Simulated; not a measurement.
# Mg3Zn (P1): convergence with smearing width

Aim: find how far smearing width must go before the results for Mg3Zn settle, at r2SCAN. This setting moves, with any that are tied to it; all else stays.

All numbers are computed with an electronic-structure code; they aren't measurements. Logs are shortened: lines on timing, memory, paths and dates and some standing lists are left out, and cuts for length are marked.

### Step 1. The cell of the first run

The typed cell holds 4 atoms: a = 5.252 Å, b = 5.252 Å, c = 5.252 Å, α = 131.73°, β = 131.73°, γ = 70.65°.

The cell comes from a database or a generator and needn't be the stable form of this composition.

The cell isn't the ideal one: atoms moved at random, drawn with an rms of 0.05 Å.

### Step 2. With smearing width 0.3 eV

File input.yaml:

```yaml
crystal:
  lattice:
    - [-2.14723997, 2.14723997, 4.28481509]
    - [2.14723997, -2.14723997, 4.28481509]
    - [2.14723997, 2.14723997, -4.28481509]
  atoms:
    - { symbol: Zn, position: [0.00342, 0.00628, 0.005883] }
    - { symbol: Mg, position: [0.745726, 0.246669, 0.486671] }
    - { symbol: Mg, position: [0.245838, 0.74623, 0.496156] }
    - { symbol: Mg, position: [0.501786, 0.493865, -0.001114] }
hamiltonian:
  xc: r2scan
  pseudopotentials: { kind: paw, level: accurate }
kpoints:
  mp_grid: { grid: [5, 5, 6] }
scf:
  occupations: { method: gaussian, width: 0.3 }
output:
  forces: true
  stress: true
  eigenvalues: true
```

Potentials or basis: built-in PAW earlier set.

Started as:

```console
> dft run input.yaml --threads 2 --pin off --max-ram 5632MiB --backend cpu --events-out ev --progress --plain --runs-dir out
```

Output:

```text
Warning: RAYON_NUM_THREADS=2 ignored (pool sized by the plan → 2); use --threads N
Engine: dft, aarch64-unknown-linux-gnu
Pseudopotentials: kind: paw, level: accurate
Pseudopotential: Zn, paw, valence charge 20, recommended cutoff 800 eV (high), Zn.paw
Pseudopotential: Mg, paw, valence charge 10, recommended cutoff 760 eV (high), Mg.paw
Functional definition: r2SCAN
  parameter k0 = 0.174
  parameter k1 = 0.065
  parameter a1 = 4.9479
  exchange = r2scan_x(k0 = k0, k1 = k1, a1 = a1)
  correlation = r2scan_c
Crystal: 4 atoms, lattice volume = 79.023 Å³
Basis set: ecut = 800 eV, 4055 PW (Γ), exchange–correlation on 200×200×200 points (64 copies of the dense FFT grid, shifted against one another)
Bands: 30, of which v1, the nominal top of the filled ones, is band 25 counted from 1 (24 counted from 0)
Symmetry: 1 space group operations
Space group: P1 (ITA 1), of the structure as read, at distance tolerance 4.3e-5 Å
k-points: 76 of 150 (time reversal used)
Non-local potential: Zn, projectors of the file, l = 0: 3, l = 1: 3, l = 2: 3, l = 3: 1
Non-local potential: Mg, projectors of the file, l = 0: 2, l = 1: 3, l = 2: 1, l = 3: 1
PAW form: soft (Blöchl's): semilocal exchange-correlation on the pseudo side does not see the compensation charge
PAW frozen core: Zn, regenerated for the run's functional (the file was generated under x = pbe(κ = 0.804, μ = 0.2195149727645171), c = pbe(β = 0.06672455060314922))
PAW frozen core: Mg, regenerated for the run's functional (the file was generated under x = pbe(κ = 0.804, μ = 0.2195149727645171), c = pbe(β = 0.06672455060314922))
PAW one-centre angular grid: Zn, 590 points (default); XC on 224 Gauss nodes
PAW one-centre angular grid: Mg, 302 points (default); XC on 160 Gauss nodes
Initial density: superposition of atomic densities (chi_scale 0.1, normalization cell, long waves kept (reshape's long-wave potential 0.00 eV rms))
Initial wavefunctions: pseudopotential atomic-orbital guess
Functional: x = r2scan, c = r2scan; τ floored in thin density (d = 2e-4 eV/Å³)
SCF iter   1: F=—  HF=-13269.547396 eV  |F-HF|=—  |Δ(HF+E_count)|=         —  Δρ=6.46e-2  dr2=2.94e0  dr2_τ=2.28e-2  ethr=3.10e-3  ⟨swp⟩=5.5  Hψ=8282  notcnv=0
preconditioner: auto → Kerker (q_TF=auto, 2.528 Å⁻¹)  [metal: Δε(μ)=0.014 eV  Ē_g=7.411 eV  σ=0.300 eV  W_gap=0.03  n_scr=14 (ndim 8)  ℏωp=17.7 eV  f_vac=0.000  D(μ)=1.40/eV (n_scr^D=10)]
SCF iter   2: F=—  HF=-13269.171511 eV  |F-HF|=—  |Δ(HF+E_count)|=   3.76e-1  Δρ=3.39e-2  dr2=3.32e-1  dr2_τ=4.94e-2  ethr=3.10e-3  ⟨swp⟩=2.0  Hψ=5144  notcnv=0  defer=25
SCF iter   3: F=—  HF=-13269.061651 eV  |F-HF|=—  |Δ(HF+E_count)|=   1.10e-1  Δρ=1.30e-2  dr2=1.78e-1  dr2_τ=1.32e-2  ethr=6.64e-4  ⟨swp⟩=2.0  Hψ=5141  notcnv=0  defer=22
SCF iter   4: F=—  HF=-13269.065586 eV  |F-HF|=—  |Δ(HF+E_count)|=   3.93e-3  Δρ=5.37e-3  dr2=2.68e-2  dr2_τ=8.65e-4  ethr=3.57e-4  ⟨swp⟩=2.0  Hψ=2867  notcnv=0  defer=22
SCF iter   5: F=—  HF=-13269.065778 eV  |F-HF|=—  |Δ(HF+E_count)|=   1.91e-4  Δρ=9.58e-4  dr2=8.13e-4  dr2_τ=4.85e-5  ethr=5.36e-5  ⟨swp⟩=2.0  Hψ=3463  notcnv=0  defer=22
SCF iter   6: F=—  HF=-13269.065850 eV  |F-HF|=—  |Δ(HF+E_count)|=   7.26e-5  Δρ=2.41e-4  dr2=4.63e-5  dr2_τ=1.36e-6  ethr=1.63e-6  ⟨swp⟩=2.0  Hψ=4165  notcnv=0  defer=22
SCF iter   7: F=—  HF=-13269.065838 eV  |F-HF|=—  |Δ(HF+E_count)|=   1.18e-5  Δρ=6.47e-5  dr2=3.47e-6  dr2_τ=1.34e-7  ethr=9.26e-8  ⟨swp⟩=2.0  Hψ=2782  notcnv=0  defer=22
SCF iter   8: F=—  HF=-13269.065839 eV  |F-HF|=—  |Δ(HF+E_count)|=   3.39e-7  Δρ=1.40e-5  dr2=1.78e-7  dr2_τ=6.31e-9  ethr=6.94e-9  ⟨swp⟩=2.0  Hψ=2946  notcnv=0  defer=22
SCF iter   9: F=-13269.065839 eV  HF=-13269.065839 eV  |F-HF|=2.03e-9  |Δ(HF+E_count)|=   4.48e-8  Δρ=2.74e-6  dr2=8.38e-9  dr2_τ=1.18e-10  ethr=2.00e-10  ⟨swp⟩=6.4  Hψ=9612  notcnv=0
SCF 1 converged in 9 iterations: F = -13269.065839 eV  dr2 = 8.38e-9
SCF converged after 9 iterations
Free energy (F): -13269.065839 eV
Harris-Foulkes:  -13269.065839 eV  (|F-HF|=2.03e-9)
Internal energy: -13269.004140 eV  (E = F + TS)
E sigma→0 (E₀):  -13269.034989 eV
Entropy (-TS):   -0.061699 eV (-15.425 meV/atom)
Fermi energy:    7.554005 eV
--- Per-component energies (eV) ---
  E_band       = -1747.029121
  E_kinetic    = 1111.309066
  E_local      = -11582.965157  (includes V_loc(G=0)·N_el)
  E_nonlocal   = 628.175269
  E_hartree    = 4520.725403
  E_xc         = -295.429799
  E_vxc        = -442.452440  (∫ρ·V_xc dr)
  E_paw        = -2554.555782  (= ΣΔE_a)
  E_vpaw       = -539.211288  (= ΣTr[D̂ρ^β])
  E_aug_tail   = 0.000039  (compensation charges beyond the density's cutoff)
  E_vtau       = 36.663338  (kinetic-family band-sum trace: ∫τ·v_τ [+ j·A + Jᵃ·Aᵃ] dr)
  E_ewald      = -5095.879727
  E_core_change = -0.383452  (= ΣΔE_core)
  E_smearing   = -0.061699  (= −TS)
  E_closure    = 0.000000  (closes the sum)
  Σ components = -13269.065839   (vs F -13269.065839, Δ=0.00e0)
--- Forces (eV/Å), atoms counted from 1 ---
  atom   1  Zn    -0.07657915    -0.02807606    -0.03353031
  atom   2  Mg     0.09476736     0.11549099    -0.09062625
  atom   3  Mg    -0.05273216     0.00774278     0.02558190
  atom   4  Mg     0.03454660    -0.09515283     0.09857715
  max |Σ_I F_I| component: 4.87e-6 eV/Å
--- Stress (GPa, compression-positive) ---
        0.649085       0.627432       0.314978
        0.627432       1.037100       0.097460
        0.314978       0.097460      -0.266928
  P = ⅓ Tr σ = 0.4731 GPa (4.731 kbar)
--- Band table (eV; the first three rows and the last of 76) ---
  k-point 0: bands = ["-122.7943", "-75.3255", "-75.3197", "-75.3166", "-71.4456", "-71.4411", "-71.3696", "-36.5691", "-36.5674", "-36.5586", "-36.5479", "-36.5424", "-36.5406", "-36.4823", "-36.4754", "-36.4740", "-0.7726", "0.1851", "0.2035", "0.2128", "0.2183", "0.2487", "7.2420", "8.3874", "8.9724", "8.9773", "9.4747", "9.7409", "9.7480", "10.6848"]
  k-point 1: bands = ["-122.7943", "-75.3255", "-75.3197", "-75.3166", "-71.4451", "-71.4416", "-71.3696", "-36.5708", "-36.5602", "-36.5564", "-36.5497", "-36.5481", "-36.5411", "-36.4827", "-36.4749", "-36.4743", "-0.2975", "0.2002", "0.2097", "0.2137", "0.2193", "0.2379", "7.2161", "7.2212", "7.3324", "7.8188", "8.6106", "9.1575", "11.3879", "12.7667"]
  k-point 2: bands = ["-122.7943", "-75.3255", "-75.3197", "-75.3166", "-71.4442", "-71.4424", "-71.3697", "-36.5740", "-36.5636", "-36.5534", "-36.5517", "-36.5449", "-36.5395", "-36.4838", "-36.4752", "-36.4735", "0.1553", "0.1719", "0.2125", "0.2388", "0.2668", "1.1741", "5.7675", "5.8890", "5.9212", "7.2289", "7.4074", "9.1351", "10.8836", "14.6042"]
  k-point 75: bands = ["-122.7943", "-75.3255", "-75.3197", "-75.3166", "-71.4443", "-71.4423", "-71.3696", "-36.5707", "-36.5621", "-36.5534", "-36.5515", "-36.5490", "-36.5400", "-36.4837", "-36.4759", "-36.4729", "0.1645", "0.1798", "0.2112", "0.2335", "0.2535", "0.9787", "4.5440", "6.1785", "6.8964", "7.5917", "8.3609", "8.8765", "11.6195", "14.3691"]
```

Wall time 39 s (2 threads of Arm Neoverse V2, shared host); peak memory 0.99 GiB.

Results:

```yaml
Free_energy: -13269.0658 eV
Pressure: 0.5 GPa
Largest_force: 0.175 eV/Å
Band_gap_on_the_k_mesh: none (metal or under the smearing width)
```

### Step 3. With smearing width 0.2 eV

Edit input.yaml of step 2 so:

```diff
@@ -16,3 +16,3 @@
 scf:
-  occupations: { method: gaussian, width: 0.3 }
+  occupations: { method: gaussian, width: 0.2 }
 output:
```

Potentials or basis: built-in PAW earlier set.

Started as:

```console
> dft run input.yaml --threads 2 --pin off --max-ram 5632MiB --backend cpu --events-out ev --progress --plain --runs-dir out
```

Run time: 39 s. Hardware: 2 threads of Arm Neoverse V2, shared host; peak memory 1 GiB.

Results:

```
Free energy            : -13269.0495 eV
Pressure               : 0.5 GPa
Largest force          : 0.174 eV/Å
Band gap on the k mesh : none (metal or under the smearing width)
```

### Step 4. With smearing width 0.15 eV

Edit input.yaml of step 3 so:

```diff
@@ -16,3 +16,3 @@
 scf:
-  occupations: { method: gaussian, width: 0.2 }
+  occupations: { method: gaussian, width: 0.15 }
 output:
```

Started as:

```console
> dft run input.yaml --threads 2 --pin off --max-ram 5632MiB --backend cpu --events-out ev --progress --plain --runs-dir out
```

It took 41 s on 2 threads of Arm Neoverse V2, shared host; peak memory 1 GiB.

Results:

| Quantity | Value |
| --- | --- |
| Free energy | -13269.0446 eV |
| Pressure | 0.5 GPa |
| Largest force | 0.175 eV/Å |
| Band gap on the k mesh | none (metal or under the smearing width) |

### Step 5. With smearing width 0.1 eV

Edit input.yaml of step 4 so:

```diff
@@ -16,3 +16,3 @@
 scf:
-  occupations: { method: gaussian, width: 0.15 }
+  occupations: { method: gaussian, width: 0.1 }
 output:
```

Started as:

```console
> dft run input.yaml --threads 2 --pin off --max-ram 5632MiB --backend cpu --events-out ev --progress --plain --runs-dir out
```

Run time: 42 s. Hardware: 2 threads of Arm Neoverse V2, shared host; peak memory 0.99 GiB.

Results:

| Item | Value |
| --- | --- |
| Free energy | -13269.0414 eV |
| Pressure | 0.5 GPa |
| Largest force | 0.175 eV/Å |
| Band gap on the k mesh | none (metal or under the smearing width) |

### Step 6. With smearing width 0.05 eV

Edit input.yaml of step 5 so:

```diff
@@ -16,3 +16,3 @@
 scf:
-  occupations: { method: gaussian, width: 0.1 }
+  occupations: { method: gaussian, width: 0.05 }
 output:
```

Potentials or basis: built-in PAW earlier set.

Started as:

```console
> dft run input.yaml --threads 2 --pin off --max-ram 5632MiB --backend cpu --events-out ev --progress --plain --runs-dir out
```

It took 40 s on 2 threads of Arm Neoverse V2, shared host; peak memory 0.99 GiB.

It converged, with:

```
Free energy            : -13269.0394 eV
Pressure               : 0.5 GPa
Largest force          : 0.175 eV/Å
Band gap on the k mesh : none (metal or under the smearing width)
```

### Step 7. With smearing width 0.025 eV

Edit input.yaml of step 6 so:

```diff
@@ -16,3 +16,3 @@
 scf:
-  occupations: { method: gaussian, width: 0.05 }
+  occupations: { method: gaussian, width: 0.025 }
 output:
```

Started as:

```console
> dft run input.yaml --threads 2 --pin off --max-ram 5632MiB --backend cpu --events-out ev --progress --plain --runs-dir out
```

It took 38 s on 2 threads of Arm Neoverse V2, shared host; peak memory 0.99 GiB.

The run converged. Its results:

| Quantity | Value |
| --- | --- |
| Free energy | -13269.0387 eV |
| Pressure | 0.5 GPa |
| Largest force | 0.176 eV/Å |
| Band gap on the k mesh | none (metal or under the smearing width) |

### Step 8. With smearing width 0.01 eV

Edit input.yaml of step 7 so:

```diff
@@ -16,3 +16,3 @@
 scf:
-  occupations: { method: gaussian, width: 0.025 }
+  occupations: { method: gaussian, width: 0.01 }
 output:
```

Started as:

```console
> dft run input.yaml --threads 2 --pin off --max-ram 5632MiB --backend cpu --events-out ev --progress --plain --runs-dir out
```

Run time: 38 s. Hardware: 2 threads of Arm Neoverse V2, shared host; peak memory 0.99 GiB.

It converged, with:

```
Free energy            : -13269.0385 eV
Pressure               : 0.5 GPa
Largest force          : 0.177 eV/Å
Band gap on the k mesh : none (metal or under the smearing width)
```

### Step 9. With smearing width 0.005 eV

Edit input.yaml of step 8 so:

```diff
@@ -16,3 +16,3 @@
 scf:
-  occupations: { method: gaussian, width: 0.01 }
+  occupations: { method: gaussian, width: 0.005 }
 output:
```

Potentials or basis: built-in PAW earlier set.

Started as:

```console
> dft run input.yaml --threads 2 --pin off --max-ram 5632MiB --backend cpu --events-out ev --progress --plain --runs-dir out
```

It took 38 s on 2 threads of Arm Neoverse V2, shared host; peak memory 0.99 GiB.

Results (log left out):

| Quantity | Value |
| --- | --- |
| Free energy | -13269.0384 eV |
| Pressure | 0.5 GPa |
| Largest force | 0.177 eV/Å |
| Band gap on the k mesh | none (metal or under the smearing width) |

### Step 10. Result

```csv
smearing width,"energy less the tightest run, at zero smearing (meV/atom)",pressure (GPa),largest force (eV/Å),SCF cycles,CPU time (s),peak memory (GiB)
0.3 eV,0.84,0.47,0.175,9,77,0.99
0.2 eV,0.21,0.47,0.174,9,77,1
0.15 eV,-0.06,0.48,0.175,9,81,1
0.1 eV,-0.12,0.50,0.175,9,83,0.99
0.05 eV,-0.06,0.51,0.175,9,80,0.99
0.025 eV,-0.02,0.51,0.176,8,75,0.99
0.01 eV,-0.01,0.52,0.177,8,75,0.99
0.005 eV,0.00,0.52,0.177,8,75,0.99
```

Against the tightest run, the energy stays within 1 meV/atom from 0.3 eV on; the pressure stays within 0.1 GPa from 0.3 eV on; the largest force stays within 0.005 eV/Å from 0.3 eV on. Narrower smearing needs a denser k mesh, so at a fixed mesh the narrowest width isn't the most accurate. The tightest run that finished is the yardstick and may itself not be fully converged.

Caveats: the PAW data sets come from PBE, with cores solved anew for the run's functional, which leaves a small shift of forces and pressure.
